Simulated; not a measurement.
# TiB4: what a guessed cell relaxes into

Where does this trial cell of TiB4 go when cell and atoms are let free?

Program: an electronic-structure code. Level of theory: DFT PBE, scalar-relativistic, plane waves, PAW. These are calculated values, not measurements.

### Step 1. The structure to begin with

Symmetry: Im-3m, No. 229, cubic system. Conventional cell: a = 4.453 Å, b = 4.453 Å, c = 4.453 Å, α = 90.00°, β = 90.00°, γ = 90.00°. Ti (site symmetry m-3m) is surrounded by 8 B at 1.93 Å. B (site symmetry -3m) has 2 Ti at 1.93 Å as nearest neighbours.

Coordinates:

```
CELL_PARAMETERS angstrom
-2.22637 2.22637 2.22637
2.22637 -2.22637 2.22637
2.22637 2.22637 -2.22637
ATOMIC_POSITIONS crystal
Ti 0.00000 0.00000 0.00000
B 0.00000 0.00000 0.50000
B 0.00000 0.50000 0.00000
B 0.50000 0.00000 0.00000
B 0.50000 0.50000 0.50000
```

Recipe of the guess: species swapped into a database cell of MnGa4 (Im-3m, No. 229), with Ti on the Mn sites and B on the Ga sites. Its size is a rough estimate.

### Step 2. Probe: one point on a coarse mesh

input.yaml

```yaml
crystal:
  lattice:
    - [-2.22637193, 2.22637193, 2.22637193]
    - [2.22637193, -2.22637193, 2.22637193]
    - [2.22637193, 2.22637193, -2.22637193]
  atoms:
    - { symbol: Ti, position: [0.0, 0.0, 0.0] }
    - { symbol: B, position: [0.0, 0.0, 0.5] }
    - { symbol: B, position: [0.0, 0.5, 0.0] }
    - { symbol: B, position: [0.5, 0.0, 0.0] }
    - { symbol: B, position: [0.5, 0.5, 0.5] }
basis:
  ecutwfc: 420
kpoints:
  mp_grid: { grid: [6, 6, 6] }
hamiltonian:
  xc: pbe
scf:
  occupations: { method: gaussian, width: 0.1 }
  lower_state_search: "off"
output:
  forces: true
  stress: true
  eigenvalues: true
```

The run is started by

```sh
$ dft run input.yaml --threads 1 --pin off --max-ram 2560MiB --backend cpu --events-out ev --progress --plain --runs-dir out
```

The log of the run, shortened:

```text
[...]
SCF converged after 6 iterations
Free energy (F): -3113.461449 eV
[...]
E sigma→0 (E₀):  -3113.452418 eV
Entropy (-TS):   -0.018062 eV (-3.612 meV/atom)
Fermi energy:    10.209988 eV
[...]
--- Forces (eV/Å), atoms counted from 1 ---
  atom   1  Ti    -0.00000000     0.00000000    -0.00000000
  atom   2  B      0.00000000    -0.00000000    -0.00000000
  atom   3  B      0.00000000    -0.00000000     0.00000000
  atom   4  B      0.00000000    -0.00000000    -0.00000000
  atom   5  B      0.00000000    -0.00000000     0.00000000
[...]
--- Stress (GPa, compression-positive) ---
       56.056252      -0.000000       0.000000
       -0.000000      56.056252      -0.000000
        0.000000       0.000000      56.056252
  P = ⅓ Tr σ = 56.0563 GPa (560.563 kbar)
--- Band table (eV; the first three rows and the last of 16) ---
  k-point 0: bands = ["-43.3437", "-20.1085", "-20.1085", "-20.1085", "-1.0193", "7.1825", "7.1825", "7.1825", "9.1047", "9.1047", "9.1047", "10.4543", "10.4543", "10.4543", "12.2153", "12.2153", "19.1237"]
[...]
```

Wall time 1.1 s (1 thread of Arm Neoverse V1, shared host); peak memory 0.28 GiB.

The probe gives pressure 56.1 GPa, largest force 0.00 eV/Å, gap on this mesh none (metal). A guess like this is first relaxed loosely on the coarse mesh.

[end of part 1 of 3]
